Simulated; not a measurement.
**Ge₂ (triplet): from Hartree-Fock to the top rungs at distance Ge1–Ge2 = 2.383 Å, cc-pVDZ**

How much of the correlation energy of Ge₂ (triplet) does each wave-function method recover here?

The runs use an electronic-structure code, Gaussian basis; cc-pVDZ, core rule «outside noble gas», up to 28 orbitals frozen.

Plan: UHF; CCSD(T) on ROHF; CCSD(T) on UHF; BCCD(T) on ROHF; CISD; CCSDT(Q) on ROHF; CCSDT(Q) on UHF; CCSDTQ on ROHF; CCSDTQ on UHF; CASSCF and MRCISD+Q, 4 electrons in 4 orbitals; CASSCF and NEVPT2, 4 electrons in 4 orbitals; CASSCF and MRCISD+Q, 8 electrons in 8 orbitals; CASSCF and NEVPT2, 8 electrons in 8 orbitals; Full CI.

13 further runs of the same task are left out: 2 for a known fault of the program, 11 that didn't finish.

## (1) The system

The geometry derives from a PBE0/def2-TZVP stationary point (not a proven minimum). One bond is set to the value named and the two fragments are kept rigid. No spin-orbit coupling is included. The filled d shell of Ge may be among the frozen orbitals whatever the setting's name suggests; the logs give the count.

2 atoms, charge 0, spin multiplicity 3.

Atoms are counted from 1 here; the program's logs count them from 0.

Bond lengths: Ge1–Ge2 2.383 Å.

In the tables R marks a restricted open-shell determinant and U an unrestricted one; 'pair' is the active space of 4 electrons in 4 orbitals; 'valence' is the active space of 8 electrons in 8 orbitals; energies count from the table's Hartree-Fock row.

## (2) UHF

in.yaml

```yaml
crystal:
  periodic: [false, false, false]
  atoms:
    - {symbol: Ge, position_ang: [0.000000, 0.000000, 0.000000]}
    - {symbol: Ge, position_ang: [0.000000, 0.000000, 2.383102]}
basis:
  gaussian: {orbitals: cc-pVDZ}
magnetization: {spin_polarized: true, initial_magnetization: 2}
hamiltonian: {xc: hf}
output: {orbitals: {seedname: orbitals}}
```

On the command line:

```bash
dft run in.yaml --threads 1 --pin off --events-out ev --progress --plain --max-ram 3968MiB --backend cpu
```

What it wrote:

```text
Functional definition: HF
  name "HF"
  cite "Fock, Z. Phys. 61, 126 (1930) doi:10.1007/BF01340294"
  parent pbe
  exchange = exact_x
  correlation = 0
658 factors; integrals over basis functions are off by at most 6.6e-4 eV
mean field evaluation 1: about -112943.4794 eV, gradient 4.3e0 eV
mean field evaluation 2: about -112943.4818 eV, gradient 4.3e0 eV
mean field evaluation 4: about -112943.7896 eV, gradient 3.2e-1 eV
mean field evaluation 8: about -112943.7924 eV, gradient 2.2e-2 eV
mean field evaluation 16: about -112943.7924 eV, gradient 6.4e-5 eV
mean field evaluation 32: about -112944.1129 eV, gradient 2.5e-5 eV
mean field evaluation 64: about -112943.9435 eV, gradient 6.0e-1 eV
mean field evaluation 96: about -112943.6499 eV, gradient 2.7e0 eV
mean field evaluation 128: about -112943.7924 eV, gradient 4.1e-5 eV
mean field -112944.38513493 eV, -4150.6295972547 hartree, gradient 4.0e-6 eV, S^2 2.010879; 4 other end points of the search recorded, 0 dependent functions left out
reference -112944.38513493 eV, -4150.6295972547 hartree; 33, 31 occupied and 21, 23 virtual orbitals, 658 factors
Total energy: -112944.38513493 eV, -4150.6295972547 hartree
```

It took 5.5 s on 1 thread of AMD EPYC 7R13, shared host.

From the report: ⟨S²⟩ of the determinant 2.011 (pure triplet: 2.00).

## (3) CCSD(T) on ROHF

in.yaml

```yaml
crystal:
  periodic: [false, false, false]
  atoms:
    - {symbol: Ge, position_ang: [0.000000, 0.000000, 0.000000]}
    - {symbol: Ge, position_ang: [0.000000, 0.000000, 2.383102]}
basis:
  gaussian: {orbitals: cc-pVDZ}
magnetization: {spin_polarized: false, initial_magnetization: 2}
correlation: {method: ccsd_t, electrons: outside_noble_gas}
```

Same command.

What it wrote (excerpt; [...] marks lines left out):

```text
Functional definition: HF
  name "HF"
  cite "Fock, Z. Phys. 61, 126 (1930) doi:10.1007/BF01340294"
  parent pbe
[...]
658 factors; integrals over basis functions are off by at most 6.6e-4 eV
[...]
mean field -112944.30813886 eV, -4150.6267677015 hartree, gradient 2.4e-6 eV, S^2 2.000000; 14 other end points of the search recorded, 0 dependent functions left out
[...]
determinant -112944.30813886 eV, -4150.6267677015 hartree, with singles and doubles -112948.36274077 eV, -4150.7757715732 hartree
determinant -112943.65272729 eV, -4150.6026817706 hartree, with singles and doubles -112948.17929145 eV, -4150.7690299353 hartree
determinant -112942.33489582 eV, -4150.5542523573 hartree, with singles and doubles -112946.11371888 eV, -4150.6931215432 hartree
determinant -112941.35815922 eV, -4150.5183579493 hartree, with singles and doubles -112945.47808568 eV, -4150.6697624541 hartree
determinant -112941.19517985 eV, -4150.5123685679 hartree, with singles and doubles -112945.73042370 eV, -4150.6790357053 hartree
determinant -112941.14124815 eV, -4150.5103866144 hartree, with singles and doubles -112945.59243661 eV, -4150.6739647730 hartree
determinant -112944.30813886 eV, -4150.6267677015 hartree, with singles and doubles -112948.36270180 eV, -4150.7757701413 hartree
determinant -112943.65272729 eV, -4150.6026817706 hartree, with singles and doubles -112948.17930505 eV, -4150.7690304348 hartree
28 core orbitals not correlated: weight in the atoms' cores, before any rotation towards them, 1.000 or more for the frozen orbitals, at most 0.000 for the correlated occupied ones
reference -112944.30813886 eV, -4150.6267677015 hartree; 5, 3 occupied and 21, 23 virtual orbitals, 658 factors
second order -3.26878262 eV of doubles, -0.04159996 eV of singles
cycle   1  -4.05456810 eV  change   -5.2e-6 eV  update   1.7e-6
perturbative correction -0.17751873 eV, -0.0065236931 hartree
Total energy: -112948.54022569 eV, -4150.7822940239 hartree
```

It took 16 s on 1 thread of AMD EPYC 7R13, shared host.

From the report: correlation -4.2321 eV; T1 0.018; largest double amplitude 0.10.

## (4) CCSD(T) on UHF

Edit in.yaml of step 3 so:

```diff
@@ -7,3 +7,3 @@
   gaussian: {orbitals: cc-pVDZ}
-magnetization: {spin_polarized: false, initial_magnetization: 2}
+magnetization: {spin_polarized: true, initial_magnetization: 2}
 correlation: {method: ccsd_t, electrons: outside_noble_gas}
```

The command is unchanged.

What it wrote (excerpt; [...] marks lines left out):

```text
Functional definition: HF
  name "HF"
  cite "Fock, Z. Phys. 61, 126 (1930) doi:10.1007/BF01340294"
  parent pbe
[...]
658 factors; integrals over basis functions are off by at most 6.6e-4 eV
[...]
mean field -112944.38513493 eV, -4150.6295972547 hartree, gradient 9.7e-7 eV, S^2 2.010879; 22 other end points of the search recorded, 0 dependent functions left out
determinant -112944.38513493 eV, -4150.6295972547 hartree, with singles and doubles -112948.36964807 eV, -4150.7760254120 hartree
determinant -112944.11292284 eV, -4150.6195936449 hartree, with singles and doubles -112948.14185780 eV, -4150.7676542739 hartree
determinant -112943.79236480 eV, -4150.6078133542 hartree, with singles and doubles -112948.19598994 eV, -4150.7696435933 hartree
determinant -112943.06901465 eV, -4150.5812307267 hartree, with singles and doubles -112946.55759262 eV, -4150.7094336024 hartree
[...]
determinant -112941.03425290 eV, -4150.5064546115 hartree, with singles and doubles -112946.20076815 eV, -4150.6963205451 hartree
determinant -112944.38513493 eV, -4150.6295972547 hartree, with singles and doubles -112948.36957366 eV, -4150.7760226772 hartree
determinant -112944.11292284 eV, -4150.6195936449 hartree, with singles and doubles -112948.16275235 eV, -4150.7684221345 hartree
determinant -112943.79236480 eV, -4150.6078133542 hartree, with singles and doubles -112948.19592994 eV, -4150.7696413884 hartree
28 core orbitals not correlated: weight in the atoms' cores, before any rotation towards them, 1.000 or more for the frozen orbitals, at most 0.000 for the correlated occupied ones
reference -112944.38513493 eV, -4150.6295972547 hartree; 5, 3 occupied and 21, 23 virtual orbitals, 658 factors
second order -3.22200569 eV of doubles, -0.00000000 eV of singles
cycle   1  -3.98444381 eV  change   -5.1e-6 eV  update   1.7e-6
perturbative correction -0.17432208 eV, -0.0064062182 hartree
Total energy: -112948.54390081 eV, -4150.7824290821 hartree
```

Run time: 19 s. Hardware: 1 thread of AMD EPYC 7R13, shared host.

From the report: ⟨S²⟩ of the determinant 2.011 (pure triplet: 2.00); correlation -4.1588 eV; T1 0.016; largest double amplitude 0.10.

## (5) BCCD(T) on ROHF

in.yaml

```yaml
crystal:
  periodic: [false, false, false]
  atoms:
    - {symbol: Ge, position_ang: [0.000000, 0.000000, 0.000000]}
    - {symbol: Ge, position_ang: [0.000000, 0.000000, 2.383102]}
basis:
  gaussian: {orbitals: cc-pVDZ}
magnetization: {spin_polarized: false, initial_magnetization: 2}
correlation: {method: bccd_t, electrons: outside_noble_gas}
```

The command is unchanged.

What it wrote (excerpt; [...] marks lines left out):

```text
Functional definition: HF
  name "HF"
  cite "Fock, Z. Phys. 61, 126 (1930) doi:10.1007/BF01340294"
  parent pbe
[...]
658 factors; integrals over basis functions are off by at most 6.6e-4 eV
[...]
mean field -112944.30813886 eV, -4150.6267677015 hartree, gradient 2.4e-6 eV, S^2 2.000000; 14 other end points of the search recorded, 0 dependent functions left out
[...]
determinant -112944.30813886 eV, -4150.6267677015 hartree, with singles and doubles -112948.36274077 eV, -4150.7757715732 hartree
determinant -112943.65272729 eV, -4150.6026817706 hartree, with singles and doubles -112948.17929145 eV, -4150.7690299353 hartree
determinant -112942.33489582 eV, -4150.5542523573 hartree, with singles and doubles -112946.11371888 eV, -4150.6931215432 hartree
determinant -112941.35815922 eV, -4150.5183579493 hartree, with singles and doubles -112945.47808568 eV, -4150.6697624541 hartree
[...]
determinant -112941.14124815 eV, -4150.5103866144 hartree, with singles and doubles -112945.59243661 eV, -4150.6739647730 hartree
determinant -112944.30813886 eV, -4150.6267677015 hartree, with singles and doubles -112948.36270180 eV, -4150.7757701413 hartree
determinant -112943.65272729 eV, -4150.6026817706 hartree, with singles and doubles -112948.17930505 eV, -4150.7690304348 hartree
28 core orbitals not correlated: weight in the atoms' cores, before any rotation towards them, 1.000 or more for the frozen orbitals, at most 0.000 for the correlated occupied ones
reference -112944.30813886 eV, -4150.6267677015 hartree; 5, 3 occupied and 21, 23 virtual orbitals, 658 factors
second order -3.26878262 eV of doubles, -0.04159996 eV of singles
cycle   1  -4.05110147 eV  change    3.5e-3 eV  update   3.1e-3
[...]
cycle   7  -4.05080406 eV  change    2.6e-6 eV  update   2.9e-6
perturbative correction -0.18104643 eV, -0.0066533337 hartree
Total energy: -112948.53998935 eV, -4150.7822853385 hartree
```

Wall time 14 s (1 thread of AMD EPYC 7R13, shared host).

From the report: correlation -4.2319 eV; largest double amplitude 0.10.

## (6) CISD

Edit in.yaml of step 5 so:

```diff
@@ -8,2 +8,2 @@
 magnetization: {spin_polarized: false, initial_magnetization: 2}
-correlation: {method: bccd_t, electrons: outside_noble_gas}
+correlation: {active_space: {ras: {orbitals: [3, 2, 21], electrons: 8, max_holes: 2, max_particles: 2}, fixed_orbitals: true}}
```

Launched as before.

What it wrote:

```text
Functional definition: HF
  name "HF"
  cite "Fock, Z. Phys. 61, 126 (1930) doi:10.1007/BF01340294"
  parent pbe
  exchange = exact_x
  correlation = 0
658 factors; integrals over basis functions are off by at most 6.6e-4 eV
mean field evaluation 1: about -112943.4703 eV, gradient 3.9e0 eV
mean field evaluation 2: about -112943.4723 eV, gradient 3.9e0 eV
mean field evaluation 4: about -112943.6509 eV, gradient 3.5e-1 eV
mean field evaluation 8: about -112943.6527 eV, gradient 1.6e-6 eV
mean field evaluation 16: about -112944.3029 eV, gradient 2.1e-1 eV
mean field evaluation 32: about -112944.3061 eV, gradient 2.4e-1 eV
mean field -112944.30813886 eV, -4150.6267677015 hartree, gradient 2.4e-6 eV, S^2 2.000000; 9 other end points of the search recorded, 0 dependent functions left out
reference -112944.30813886 eV, -4150.6267677015 hartree; 33, 31 occupied and 21, 23 virtual orbitals, 658 factors
state -112948.11261783 eV, -4150.7665797250 hartree
Total energy: -112948.11261783 eV, -4150.7665797250 hartree
```

Wall time 4.3 s (1 thread of AMD EPYC 7R13, shared host).

From the report: 4,776 determinants.

## (7) CCSDT(Q) on ROHF

Edit in.yaml of step 6 so:

```diff
@@ -8,2 +8,2 @@
 magnetization: {spin_polarized: false, initial_magnetization: 2}
-correlation: {active_space: {ras: {orbitals: [3, 2, 21], electrons: 8, max_holes: 2, max_particles: 2}, fixed_orbitals: true}}
+correlation: {method: ccsdt_q, electrons: outside_noble_gas}
```

Launched as before.

What it wrote (excerpt; [...] marks lines left out):

```text
Functional definition: HF
  name "HF"
  cite "Fock, Z. Phys. 61, 126 (1930) doi:10.1007/BF01340294"
  parent pbe
[...]
1057 factors; integrals over basis functions are off by at most 1.6e-7 eV
[...]
mean field -112944.30821861 eV, -4150.6267706322 hartree, gradient 3.1e-6 eV, S^2 2.000000; 14 other end points of the search recorded, 0 dependent functions left out
[...]
determinant -112944.30821861 eV, -4150.6267706322 hartree, with singles and doubles -112948.36281394 eV, -4150.7757742624 hartree
determinant -112943.65280322 eV, -4150.6026845607 hartree, with singles and doubles -112948.17935530 eV, -4150.7690322818 hartree
determinant -112942.33496190 eV, -4150.5542547855 hartree, with singles and doubles -112946.11378979 eV, -4150.6931241493 hartree
determinant -112941.35823434 eV, -4150.5183607097 hartree, with singles and doubles -112945.47825444 eV, -4150.6697686559 hartree
[...]
determinant -112941.14129592 eV, -4150.5103883699 hartree, with singles and doubles -112945.59285667 eV, -4150.6739802102 hartree
determinant -112944.30821861 eV, -4150.6267706322 hartree, with singles and doubles -112948.36277518 eV, -4150.7757728380 hartree
determinant -112943.65280322 eV, -4150.6026845607 hartree, with singles and doubles -112948.17936836 eV, -4150.7690327615 hartree
28 core orbitals not correlated: weight in the atoms' cores, before any rotation towards them, 1.000 or more for the frozen orbitals, at most 0.000 for the correlated occupied ones
reference -112944.30821861 eV, -4150.6267706322 hartree; 5, 3 occupied and 21, 23 virtual orbitals, 1057 factors
second order -3.26877312 eV of doubles, -0.04159992 eV of singles
cycle   1  -3.83555708 eV  change   -5.2e-1 eV  update   8.4e-2
[...]
cycle  15  -4.26832830 eV  change    9.0e-7 eV  update   3.1e-7
perturbative correction -0.01382654 eV, -0.0005081161 hartree
Total energy: -112948.59037345 eV, -4150.7841369201 hartree
```

It took 21 s on 1 thread of AMD EPYC 7R13, shared host.

From the report: correlation -4.2822 eV; T1 0.019; largest double amplitude 0.13.

## (8) CCSDT(Q) on UHF

Edit in.yaml of step 7 so:

```diff
@@ -7,3 +7,3 @@
   gaussian: {orbitals: cc-pVDZ}
-magnetization: {spin_polarized: false, initial_magnetization: 2}
+magnetization: {spin_polarized: true, initial_magnetization: 2}
 correlation: {method: ccsdt_q, electrons: outside_noble_gas}
```

The command is unchanged.

What it wrote (excerpt; [...] marks lines left out):

```text
Functional definition: HF
  name "HF"
  cite "Fock, Z. Phys. 61, 126 (1930) doi:10.1007/BF01340294"
  parent pbe
[...]
1057 factors; integrals over basis functions are off by at most 1.6e-7 eV
[...]
mean field -112944.38521497 eV, -4150.6296001961 hartree, gradient 4.1e-7 eV, S^2 2.010879; 22 other end points of the search recorded, 0 dependent functions left out
determinant -112944.38521497 eV, -4150.6296001961 hartree, with singles and doubles -112948.36972138 eV, -4150.7760281061 hartree
determinant -112944.11299564 eV, -4150.6195963205 hartree, with singles and doubles -112948.14192439 eV, -4150.7676567208 hartree
determinant -112943.79244075 eV, -4150.6078161456 hartree, with singles and doubles -112948.19605501 eV, -4150.7696459847 hartree
determinant -112943.06908504 eV, -4150.5812333132 hartree, with singles and doubles -112946.55766325 eV, -4150.7094361981 hartree
[...]
determinant -112944.38521497 eV, -4150.6296001961 hartree, with singles and doubles -112948.36964724 eV, -4150.7760253812 hartree
determinant -112944.11299564 eV, -4150.6195963205 hartree, with singles and doubles -112948.16281766 eV, -4150.7684245346 hartree
determinant -112943.79244075 eV, -4150.6078161456 hartree, with singles and doubles -112948.19599458 eV, -4150.7696437639 hartree
28 core orbitals not correlated: weight in the atoms' cores, before any rotation towards them, 1.000 or more for the frozen orbitals, at most 0.000 for the correlated occupied ones
reference -112944.38521497 eV, -4150.6296001961 hartree; 5, 3 occupied and 21, 23 virtual orbitals, 1057 factors
second order -3.22199658 eV of doubles, -0.00000000 eV of singles
cycle   1  -3.75219678 eV  change   -5.3e-1 eV  update   8.5e-2
[...]
cycle  16  -4.19568561 eV  change   -4.8e-8 eV  update   1.4e-7
perturbative correction -0.01386824 eV, -0.0005096483 hartree
Total energy: -112948.59476881 eV, -4150.7842984464 hartree
```

Wall time 26 s (1 thread of AMD EPYC 7R13, shared host); peak memory 0.25 GiB.

From the report: ⟨S²⟩ of the determinant 2.011 (pure triplet: 2.00); correlation -4.2096 eV; T1 0.017; largest double amplitude 0.13.

## (9) CCSDTQ on ROHF

in.yaml

```yaml
crystal:
  periodic: [false, false, false]
  atoms:
    - {symbol: Ge, position_ang: [0.000000, 0.000000, 0.000000]}
    - {symbol: Ge, position_ang: [0.000000, 0.000000, 2.383102]}
basis:
  gaussian: {orbitals: cc-pVDZ}
magnetization: {spin_polarized: false, initial_magnetization: 2}
correlation: {method: ccsdtq, electrons: outside_noble_gas}
```

On the command line:

```bash
dft run in.yaml --threads 2 --pin off --events-out ev --progress --plain --max-ram 23808MiB --backend cuda --devices 0, --max-vram 18GiB
```

What it wrote (excerpt; [...] marks lines left out):

```text
Functional definition: HF
  name "HF"
  cite "Fock, Z. Phys. 61, 126 (1930) doi:10.1007/BF01340294"
  parent pbe
[...]
1057 factors; integrals over basis functions are off by at most 1.6e-7 eV
[...]
mean field -112944.30821861 eV, -4150.6267706322 hartree, gradient 3.7e-6 eV, S^2 2.000000; 14 other end points of the search recorded, 0 dependent functions left out
[...]
determinant -112944.30821861 eV, -4150.6267706322 hartree, with singles and doubles -112948.36281216 eV, -4150.7757741969 hartree
determinant -112943.65280322 eV, -4150.6026845607 hartree, with singles and doubles -112948.17935411 eV, -4150.7690322377 hartree
determinant -112942.33496190 eV, -4150.5542547855 hartree, with singles and doubles -112946.11378820 eV, -4150.6931240907 hartree
determinant -112941.35823434 eV, -4150.5183607097 hartree, with singles and doubles -112945.47825215 eV, -4150.6697685718 hartree
determinant -112941.19523870 eV, -4150.5123707305 hartree, with singles and doubles -112945.73048536 eV, -4150.6790379712 hartree
determinant -112941.14129592 eV, -4150.5103883699 hartree, with singles and doubles -112945.59285712 eV, -4150.6739802267 hartree
determinant -112944.30821861 eV, -4150.6267706322 hartree, with singles and doubles -112948.36277321 eV, -4150.7757727654 hartree
determinant -112943.65280322 eV, -4150.6026845607 hartree, with singles and doubles -112948.17936768 eV, -4150.7690327364 hartree
28 core orbitals not correlated: weight in the atoms' cores, before any rotation towards them, 1.000 or more for the frozen orbitals, at most 0.000 for the correlated occupied ones
reference -112944.30821861 eV, -4150.6267706322 hartree; 5, 3 occupied and 21, 23 virtual orbitals, 1057 factors
second order -3.26877315 eV of doubles, -0.04159992 eV of singles
cycle   1  -3.83555824 eV  change   -5.2e-1 eV  update   8.4e-2
[...]
cycle  17  -4.28429734 eV  change    1.8e-7 eV  update   3.3e-7
Total energy: -112948.59251595 eV, -4150.7842156556 hartree
```

Wall time 9.5 s (1 × H100 (card shared with other runs) with 2 threads of AMD EPYC 7R13, shared host); peak host memory 0.85 GiB.

From the report: correlation -4.2843 eV; T1 0.019; largest double amplitude 0.13.

## (10) CCSDTQ on UHF

Edit in.yaml of step 9 so:

```diff
@@ -7,3 +7,3 @@
   gaussian: {orbitals: cc-pVDZ}
-magnetization: {spin_polarized: false, initial_magnetization: 2}
+magnetization: {spin_polarized: true, initial_magnetization: 2}
 correlation: {method: ccsdtq, electrons: outside_noble_gas}
```

Same command.

What it wrote (excerpt; [...] marks lines left out):

```text
Functional definition: HF
  name "HF"
  cite "Fock, Z. Phys. 61, 126 (1930) doi:10.1007/BF01340294"
  parent pbe
[...]
1057 factors; integrals over basis functions are off by at most 1.6e-7 eV
[...]
mean field -112944.38521497 eV, -4150.6296001961 hartree, gradient 2.3e-7 eV, S^2 2.010879; 22 other end points of the search recorded, 0 dependent functions left out
determinant -112944.38521497 eV, -4150.6296001961 hartree, with singles and doubles -112948.36971937 eV, -4150.7760280320 hartree
determinant -112944.11299564 eV, -4150.6195963205 hartree, with singles and doubles -112948.14192058 eV, -4150.7676565809 hartree
determinant -112943.79244075 eV, -4150.6078161456 hartree, with singles and doubles -112948.19605332 eV, -4150.7696459226 hartree
determinant -112943.06908503 eV, -4150.5812333132 hartree, with singles and doubles -112946.55766067 eV, -4150.7094361031 hartree
[...]
determinant -112941.03432686 eV, -4150.5064573294 hartree, with singles and doubles -112946.20087505 eV, -4150.6963244733 hartree
determinant -112944.38521497 eV, -4150.6296001961 hartree, with singles and doubles -112948.36964541 eV, -4150.7760253141 hartree
determinant -112944.11299564 eV, -4150.6195963205 hartree, with singles and doubles -112948.16281509 eV, -4150.7684244401 hartree
determinant -112943.79244075 eV, -4150.6078161456 hartree, with singles and doubles -112948.19599327 eV, -4150.7696437156 hartree
28 core orbitals not correlated: weight in the atoms' cores, before any rotation towards them, 1.000 or more for the frozen orbitals, at most 0.000 for the correlated occupied ones
reference -112944.38521497 eV, -4150.6296001961 hartree; 5, 3 occupied and 21, 23 virtual orbitals, 1057 factors
second order -3.22199658 eV of doubles, -0.00000000 eV of singles
cycle   1  -3.75219786 eV  change   -5.3e-1 eV  update   8.5e-2
[...]
cycle  17  -4.21151037 eV  change    2.1e-7 eV  update   3.4e-7
Total energy: -112948.59672534 eV, -4150.7843703475 hartree
```

It took 9.5 s on 1 × H100 (card shared with other runs) with 2 threads of AMD EPYC 7R13, shared host; peak host memory 0.85 GiB.

From the report: ⟨S²⟩ of the determinant 2.011 (pure triplet: 2.00); correlation -4.2115 eV; T1 0.017; largest double amplitude 0.13.

(Part 1 of 2 ends here.)
